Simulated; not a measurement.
**Ionisation of B⁺: one atom, several choices of exchange strength α**

Aim: the ionisation energy of B⁺ ([He] 2s2) to B²⁺ ([He] 2s1) for each choice of exchange strength α, and which comes nearest the tabulated value.

Method: scalar-relativistic Kohn-Sham, spin-polarised, spherical densities, point nucleus; open shells are filled with parallel spins first. Code: a radial shooting solver on a logarithmic mesh, Libxc functionals.

### Step 1. What is computed

* element: boron (Z = 5)
* charge: +1
* electrons: 4
* configuration: [He] 2s2
* ion: B²⁺, [He] 2s1
* choices: α = 0.617; α = 0.667; α = 0.82; α = 0.902; α = 0.932

Outer shells as boxes (Hund's rule):

B⁺
```
[He] core
2s [↑↓]
```

B²⁺
```
[He] core
2s [↑ ]
```

### Step 2. α = 0.617: B⁺

Input:

```text
Z 5
configuration [He] 2s2
relativity scalar-relativistic
functional xalpha 0.617
spin polarised
nucleus point
c 137.035999084
```

### Step 3. α = 0.617: B²⁺

Input: that of step 2 with these lines changed.

```diff
@@ -1,3 +1,3 @@
 Z 5
-configuration [He] 2s2
+configuration [He] 2s1
 relativity scalar-relativistic
```

### Step 4. α = 0.667: B⁺

Input:

```text
Z 5
configuration [He] 2s2
relativity scalar-relativistic
functional xalpha 0.667
spin polarised
nucleus point
c 137.035999084
```

### Step 5. α = 0.667: B²⁺

Input: that of step 4 with these lines changed.

```diff
@@ -1,3 +1,3 @@
 Z 5
-configuration [He] 2s2
+configuration [He] 2s1
 relativity scalar-relativistic
```

### Step 6. α = 0.82: B⁺

Input:

```text
Z 5
configuration [He] 2s2
relativity scalar-relativistic
functional xalpha 0.82
spin polarised
nucleus point
c 137.035999084
```

### Step 7. α = 0.82: B²⁺

Input:

```text
Z 5
configuration [He] 2s1
relativity scalar-relativistic
functional xalpha 0.82
spin polarised
nucleus point
c 137.035999084
```

### Step 8. α = 0.902: B⁺

Input:

```text
Z 5
configuration [He] 2s2
relativity scalar-relativistic
functional xalpha 0.902
spin polarised
nucleus point
c 137.035999084
```

### Step 9. α = 0.902: B²⁺

Input: that of step 8 with these lines changed.

```diff
@@ -1,3 +1,3 @@
 Z 5
-configuration [He] 2s2
+configuration [He] 2s1
 relativity scalar-relativistic
```

### Step 10. α = 0.932: B⁺

Input:

```text
Z 5
configuration [He] 2s2
relativity scalar-relativistic
functional xalpha 0.932
spin polarised
nucleus point
c 137.035999084
```

### Step 11. α = 0.932: B²⁺

Input: that of step 10 with these lines changed.

```diff
@@ -1,3 +1,3 @@
 Z 5
-configuration [He] 2s2
+configuration [He] 2s1
 relativity scalar-relativistic
```

What does the calculation give? Wanted: for each run, exchange strength α; E(B⁺); Δ-SCF; −ε(HOMO); <r> HOMO; error.

The runs gave:

```tsv
exchange strength α	E(B⁺) (hartree)	Δ-SCF (eV)	−ε(HOMO) (eV)	<r> HOMO (bohr)	error (eV)
α = 0.617	-23.57029	22.385	17.597	1.825	-2.77
α = 0.667	-23.79494	22.866	18.158	1.806	-2.29
α = 0.82	-24.49045	24.373	19.928	1.751	-0.78
α = 0.902	-24.86822	25.202	20.908	1.723	+0.05
α = 0.932	-25.00730	25.509	21.273	1.713	+0.35
```

The NIST Atomic Spectra Database lists 25.155 eV (measured). The smallest miss is that of α = 0.902 (+0.05 eV), the largest that of α = 0.617 (-2.77 eV). The ionisation energies span 3.12 eV, the total energies of B⁺ 39.1 eV: most of the change in the total cancels in the difference. α = 2/3 is LDA exchange; there is no correlation term. The tabulated value is met near α = 0.90.

**Sources of the measured values.**

NIST Atomic Spectra Database reports: ionisation energy of B⁺ 25.1548 eV.

Time and hardware: 10 timed runs behind this needed 0.03 to 0.04 s of wall time each (median 0.04 s), on one thread (processor not recorded).
